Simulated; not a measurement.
# BaGaGeH: stress in a strained cell, part 2 of 2

Aim: deform BaGaGeH (zz strain of -1 %) and compute stress, forces and field gradients with LAPW, PAW and all-electron datasets made for the crystal.

DFT PBEsol; a database cell (COD). «Crystal datasets» are all-electron PAW datasets made for this crystal.

### Step 5. Datasets made for this crystal

input.yaml

```yaml
crystal:
  lattice:
    - [4.3757982845, 0.0, 0.0]
    - [-2.1878991422, 3.7895524762, 0.0]
    - [0.0, 0.0, 5.216013]
  atoms:
    - { symbol: Ba, position: [0.3333333333, 0.6666666667, 0.0] }
    - { symbol: Ga, position: [0.0, 0.0, 0.5506] }
    - { symbol: Ge, position: [0.6666666667, 0.3333333333, 0.4463] }
    - { symbol: H, position: [0.0, 0.0, 0.883] }
kpoints:
  mp_grid: { grid: [8, 8, 6] }
scf:
  occupations: { method: fermi_dirac, width: 0.02 }
hamiltonian:
  xc: pbesol
  pseudopotentials: { kind: all_electron, datasets: crystal }
output:
  forces: true
  stress: true
  eigenvalues: true
  efg: { contact_densities: true }
```

On the command line:

```
dft run input.yaml --threads 1 --pin off --max-ram 4096MiB --backend cpu --events-out ev --progress --plain --runs-dir out
```

What it wrote:

```text
hamiltonian.pseudopotentials.datasets: crystal makes datasets for this crystal and solves the spheres of its atoms anew in each pass: cutoff 360.0 eV, the density's 1440.0 eV; for an error of 0.50 meV an atom under PBE, 2.0 meV for the cell; an energy difference from a run of another recipe may be off by several times the error for the cell, under r2SCAN by more, where some 0.1 meV an atom stays at smaller errors; H in spheres of 0.598 Å, 1 of its electrons in bands; Ga in spheres of 1.127 Å, 13 of its electrons in bands; Ge in spheres of 1.376 Å, 14 of its electrons in bands; Ba in spheres of 1.376 Å, 10 of its electrons in bands
Ba: output.efg is read without spin–orbit coupling, which moves field gradients at and beside such atoms by some per cent and up to a factor of two; PAW files take it under magnetization.noncollinear and magnetization.spin_orbit
Engine: dft
Pseudopotentials: kind: all_electron
Pseudopotential: Ba, paw, valence charge 10, recommended cutoff 360 eV (normal), Koelling and Harmon's equation, gaussian nucleus
Pseudopotential: Ga, paw, valence charge 13, recommended cutoff 360 eV (normal), Koelling and Harmon's equation, gaussian nucleus
Pseudopotential: Ge, paw, valence charge 14, recommended cutoff 360 eV (normal), Koelling and Harmon's equation, gaussian nucleus
Pseudopotential: H, paw, valence charge 1, recommended cutoff 360 eV (normal), Koelling and Harmon's equation, gaussian nucleus
Functional definition: PBEsol
  exchange = pbesol_x
  correlation = pbesol_c
Crystal: 4 atoms, lattice volume = 86.494 Å³
Basis set: ecut = 360 eV, 1349 PW (Γ), exchange–correlation on 60×60×72 points (8 copies of the dense FFT grid, shifted against one another)
Bands: 23, of which v1, the nominal top of the filled ones, is band 19 counted from 1 (18 counted from 0)
Symmetry: 6 space group operations
Space group: P3m1 (ITA 156), of the structure as read, at distance tolerance 4.4e-5 Å
k-points: 50 of 384 (time reversal used)
Non-local potential: Ba, projectors of the file, l = 0: 2, l = 1: 2, l = 2: 2, l = 3: 2
Non-local potential: Ga, projectors of the file, l = 0: 1, l = 1: 1, l = 2: 2
Non-local potential: Ge, projectors of the file, l = 0: 1, l = 1: 1, l = 2: 2
Non-local potential: H, projectors of the file, l = 0: 1, l = 1: 1
PAW form: soft (Blöchl's): semilocal exchange-correlation on the pseudo side does not see the compensation charge
PAW one-centre angular grid: Ba, 194 points (default); XC on its mesh's 1851 points in the sphere
PAW one-centre angular grid: Ga, 590 points (default); XC on its mesh's 1851 points in the sphere
PAW one-centre angular grid: Ge, 590 points (default); XC on its mesh's 1911 points in the sphere
PAW one-centre angular grid: H, 110 points (default); XC on its mesh's 1987 points in the sphere
Initial density: superposition of atomic densities (neutral atoms: chi_scale 0, normalization atom)
Initial wavefunctions: pseudopotential atomic-orbital guess
Functional: x = pbesol(κ = 0.804, μ = 0.12345679012345678), c = pbesol(β = 0.046)
iter 1 solved again at ethr=3.66e-3 eV; its pass at ethr=1.00e-1 eV (dr2=1.39e0 eV) is discarded
SCF iter   1: F=—  HF=-331238.500475 eV  |F-HF|=—  |Δ(HF+E_count)|=         —  Δρ=3.70e-2  dr2=1.37e0  ethr=3.66e-3  ⟨swp⟩=5.4  Hψ=6331  notcnv=0
preconditioner: auto → Resta (q_TF=auto, 2.379 Å⁻¹)  ε∞=3.1  [insulator: Δε(μ)=0.069 eV  Ē_g=16.397 eV  σ=0.020 eV  W_gap=0.68  n_scr=20 (ndim 8)  ℏωp=24.0 eV  f_vac=0.000  D(μ)=0.09/eV (n_scr^D=0)  ε∞_Penn≈3.1]
SCF iter   2: F=—  HF=-331238.168017 eV  |F-HF|=—  |Δ(HF+E_count)|=   3.32e-1  Δρ=1.73e-2  dr2=3.17e-1  ethr=3.60e-3  ⟨swp⟩=3.1  Hψ=2482  notcnv=0  defer=2
preconditioner: auto → Kerker (q_TF=auto, 2.379 Å⁻¹)  [metal: Δε(μ)=0.024 eV  Ē_g=16.545 eV  σ=0.020 eV  W_gap=0.27  n_scr=20 (ndim 8)  ℏωp=24.0 eV  f_vac=0.000  D(μ)=0.16/eV (n_scr^D=0)]
iter 3 solved again at ethr=3.85e-5 eV; its pass at ethr=8.34e-4 eV (dr2=1.46e-2 eV) is discarded
SCF iter   3: F=—  HF=-331238.093813 eV  |F-HF|=—  |Δ(HF+E_count)|=   7.42e-2  Δρ=4.14e-3  dr2=1.42e-2  ethr=3.85e-5  ⟨swp⟩=3.9  Hψ=5915  notcnv=0  defer=21
SCF iter   4: F=—  HF=-331238.091654 eV  |F-HF|=—  |Δ(HF+E_count)|=   2.16e-3  Δρ=2.15e-3  dr2=4.41e-3  ethr=3.75e-5  ⟨swp⟩=3.4  Hψ=2665  notcnv=0  defer=15
SCF iter   5: F=—  HF=-331238.094309 eV  |F-HF|=—  |Δ(HF+E_count)|=   2.66e-3  Δρ=8.76e-4  dr2=9.37e-4  ethr=1.16e-5  ⟨swp⟩=3.5  Hψ=2807  notcnv=0  defer=35
SCF iter   6: F=—  HF=-331238.094424 eV  |F-HF|=—  |Δ(HF+E_count)|=   1.15e-4  Δρ=3.86e-4  dr2=2.24e-4  ethr=2.47e-6  ⟨swp⟩=3.2  Hψ=2276  notcnv=0  defer=10
SCF iter   7: F=—  HF=-331238.094459 eV  |F-HF|=—  |Δ(HF+E_count)|=   3.57e-5  Δρ=1.16e-4  dr2=1.88e-5  ethr=5.91e-7  ⟨swp⟩=3.5  Hψ=2428  notcnv=0  defer=5
SCF iter   8: F=—  HF=-331238.094460 eV  |F-HF|=—  |Δ(HF+E_count)|=   9.96e-7  Δρ=4.19e-5  dr2=1.93e-6  ethr=4.95e-8  ⟨swp⟩=4.1  Hψ=3141  notcnv=0  defer=3
SCF iter   9: F=—  HF=-331238.094461 eV  |F-HF|=—  |Δ(HF+E_count)|=   5.21e-7  Δρ=1.44e-5  dr2=3.23e-7  ethr=5.09e-9  ⟨swp⟩=3.1  Hψ=2221  notcnv=0  defer=3
SCF iter  10: F=-331238.094461 eV  HF=-331238.094461 eV  |F-HF|=1.84e-8  |Δ(HF+E_count)|=   4.60e-9  Δρ=4.44e-6  dr2=4.40e-8  ethr=8.49e-10  ⟨swp⟩=3.1  Hψ=2294  notcnv=0  defer=2
SCF 1 converged in 10 iterations: F = -331238.094461 eV  dr2 = 4.40e-8
  Residual-converged pass: ⟨swp⟩=5.0  Hψ=4184  notcnv=0  max |occ|·‖R‖ = 6.4e-6 eV (tolerance 6.7e-6 eV)  dr2=4.40e-8  dr2_onsite=1.13e-8  max |Δocc| = 1.4e-9
SCF converged after 10 iterations
Free energy (F): -331238.094461 eV
Harris-Foulkes:  -331238.094461 eV  (|F-HF|=1.84e-8)
Internal energy: -331238.094400 eV  (E = F + TS)
E sigma→0 (E₀):  -331238.094430 eV
Entropy (-TS):   -0.000061 eV (-0.015 meV/atom)
Past the cutoff: the bands carry plane waves up to 1.75 times it, of which those up to 1.5 times it add -0.000192 eV an atom, each by itself; the spheres take 0.000271 eV an atom off the energy for waves past 1.75 times it
By the cutoff:   a pressure is off by up to 0.006 GPa (1.2 times the spheres' own share and the shells' term, over an atom's volume, and 0.004 GPa: a bound that held against runs at twice the plane waves)
Past the cutoffs: a stress includes 0.0015 GPa for waves and charges beyond them, in addition to the slope of what the spheres take
In the spheres:  the bands' charges fall short by 1.1e-6 e at most (sound up to 1e-3)
Fermi energy:    10.467101 eV
--- Per-component energies (eV) ---
  The terms above E_closure are by the made datasets' own strengths, without shells solved beside the bands.
--- Forces (eV/Å), atoms counted from 1 ---
  atom   1  Ba     0.00000000     0.00000000     0.02039656
  atom   2  Ga     0.00000000     0.00000000    -0.06540277
  atom   3  Ge    -0.00000000    -0.00000000     0.00835220
  atom   4  H     -0.00000000    -0.00000000     0.03669273
  max |Σ_I F_I| component: 3.87e-5 eV/Å
--- Stress (GPa, compression-positive) ---
       -2.569076      -0.000000       0.000000
       -0.000000      -2.569076       0.000000
        0.000000       0.000000      -2.034222
  P = ⅓ Tr σ = -2.3908 GPa (-23.908 kbar)
--- PAW observables at the nuclei: V_zz in 10²¹ V/m², potentials from the cell's mean, atoms counted from 1 ---
  atom   1  Ba V_zz =    +4.882762   η = 0.0000   by run symmetry: allowed
            electrostatic potential = -9620.753046 V   contact ρ = 2062256.286057 e/Å³
  atom   2  Ga V_zz =    +1.673293   η = 0.0000   by run symmetry: allowed
            electrostatic potential = -4130.312484 V   contact ρ = 187120.637000 e/Å³
  atom   3  Ge V_zz =    -8.402959   η = 0.0000   by run symmetry: allowed
            electrostatic potential = -4321.269278 V   contact ρ = 209919.917370 e/Å³
  atom   4  H  V_zz =    +0.383868   η = 0.0000   by run symmetry: allowed
            electrostatic potential = -44.161116 V   contact ρ = 2.708034 e/Å³
--- Band table (eV; the first three rows and the last of 50) ---
  k-point 0: bands = ["-16.9921", "-13.2479", "-13.2479", "-13.1946", "-13.1946", "-13.1824", "-4.2134", "-4.1520", "-4.1520", "-4.1173", "-4.1173", "-2.3715", "-2.0050", "-2.0050", "0.6969", "5.9566", "9.2886", "9.9471", "9.9471", "10.8613", "13.7966"]
  k-point 1: bands = ["-16.9913", "-13.2479", "-13.2479", "-13.1946", "-13.1946", "-13.1823", "-4.2124", "-4.1518", "-4.1518", "-4.1177", "-4.1177", "-2.4558", "-2.0028", "-2.0028", "0.8943", "5.6899", "9.4619", "10.0370", "10.0370", "10.9209", "13.1554"]
  k-point 2: bands = ["-16.9896", "-13.2479", "-13.2479", "-13.1947", "-13.1947", "-13.1823", "-4.2104", "-4.1514", "-4.1514", "-4.1185", "-4.1185", "-2.6058", "-1.9985", "-1.9985", "1.3092", "5.1567", "9.8928", "10.2549", "10.2549", "10.8861", "12.4824"]
  k-point 49: bands = ["-16.9413", "-13.2478", "-13.2467", "-13.1954", "-13.1944", "-13.1805", "-4.1969", "-4.1664", "-4.1420", "-4.1276", "-4.1143", "-2.5247", "-2.3134", "-2.2991", "2.6422", "3.7709", "7.1507", "8.1556", "9.7759", "13.6218", "13.7632"]
```

Wall time 44 s (1 thread of Arm Neoverse V2, shared host); peak memory 1 GiB.

Read from it: pressure -2.39 GPa; gap on the k mesh 0.12 eV; largest force 0.065 eV/Å; Vzz Ba1 4.88 (η = 0.00), Ga2 1.67 (η = 0.00), Ge3 -8.40 (η = 0.00), H4 0.38 (η = 0.00) (10²¹ V/m²).

### Step 6. Side by side

Stress (GPa, compression positive):

| method | xx | yy | zz | yz | xz | xy |
| --- | --- | --- | --- | --- | --- | --- |
| LAPW | -2.57 | -2.57 | -2.03 | 0.00 | 0.00 | 0.00 |
| PAW | -2.58 | -2.58 | -2.03 | 0.00 | 0.00 | 0.00 |
| crystal datasets | -2.57 | -2.57 | -2.03 | 0.00 | 0.00 | 0.00 |

Forces (eV/Å):

```
atom  LAPW x  LAPW y  LAPW z  PAW x  PAW y   PAW z  crystal datasets x  crystal datasets y  crystal datasets z
 Ba1   0.000   0.000   0.020  0.000  0.000   0.020               0.000               0.000               0.020
 Ga2   0.000   0.000  -0.065  0.000  0.000  -0.067               0.000               0.000              -0.065
 Ge3   0.000   0.000   0.008  0.000  0.000   0.009               0.000               0.000               0.008
  H4   0.000   0.000   0.036  0.000  0.000   0.038               0.000               0.000               0.037
```

| method | pressure (GPa) | gap on the k mesh (eV) | largest force (eV/Å) | Vzz Ba1 (10²¹ V/m²) | Vzz Ga2 (10²¹ V/m²) | Vzz Ge3 (10²¹ V/m²) | SCF cycles, by the record's count |
| --- | --- | --- | --- | --- | --- | --- | --- |
| LAPW | -2.39 | 0.12 | 0.065 | – | – | – | 10 |
| PAW | -2.40 | 0.12 | 0.067 | 4.86 | 1.66 | -8.39 | 6 |
| crystal datasets | -2.39 | 0.12 | 0.065 | 4.88 | 1.67 | -8.40 | 10 |

### Step 7. What came out

The summary covers parts 1 to 2.

| quantity | value |
| --- | --- |
| pressure | LAPW -2.39, PAW -2.40, crystal datasets -2.39 GPa |
| largest shear or deviatoric stress (LAPW) | 0.36 GPa |

In words: The largest part of the stress beyond the pressure is 0.36 GPa in size, in the zz component; the atoms are carried along and not relaxed. No run of the undeformed cell stands beside it, so pressure and stress hold what the given cell had before the change, as far as its symmetry allows. PAW: stress within 0.02 GPa of LAPW, forces within 3 meV/Å. Crystal datasets: stress within 0.01 GPa of LAPW, forces within 1 meV/Å. Spin-orbit coupling is left out, though the cell holds Ba; in elements this heavy it can shift bands and gaps by tenths of an eV.
